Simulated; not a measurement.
MnAu3: equation of state with PBEsol

Crystal: MnAu3.

```
Au Mn
1.0
     1.52620    0.88115    8.77497
    -1.52620    0.88115    8.77497
     0.00000   -1.76231    8.77497
Au Mn
3 1
Direct
  0.74399 0.74399 0.74399
  0.50000 0.50000 0.50000
  0.25601 0.25601 0.25601
  0.00000 0.00000 0.00000
```

The cell comes from a database or a generator and needn't be the stable form of this composition.

```json
{
  "Program": "unnamed code",
  "Task": "equation of state",
  "Functional": "PBEsol",
  "Potentials or basis": "all-electron LAPW, scalar-relativistic",
  "Basis error allowed": "0.001 eV/atom",
  "k mesh": "10 × 10 × 10",
  "Occupations": "fermi-dirac, width 0.05 eV",
  "Spin": "collinear spin, ferromagnetic start",
  "Starting moments": "[0.0, 0.0, 0.0, 4.0] μB"
}
```

* Equilibrium volume: 16.63 Å³/atom (rough: see the caveat)
* Bulk modulus at fixed shape and positions: 148 GPa (rough)

Energy against volume, from the lowest point:
```csv
volume (Å³/atom),energy (meV/atom)
16.639,0.00
16.993,3.46
17.347,12.97
17.701,27.78
18.055,47.20
18.409,70.62
18.763,97.48
```

All runs of the series together: 20 min on 4 threads of Arm Neoverse V1, with other jobs on the host.

Caveat: the minimum lies near or beyond the end of the volumes run; the cell was scaled at fixed shape and fractional positions, which overstates the stiffness of a crystal with free parameters, most of all of layers and chains. Spin-orbit coupling is left out, which matters for the levels of Au.
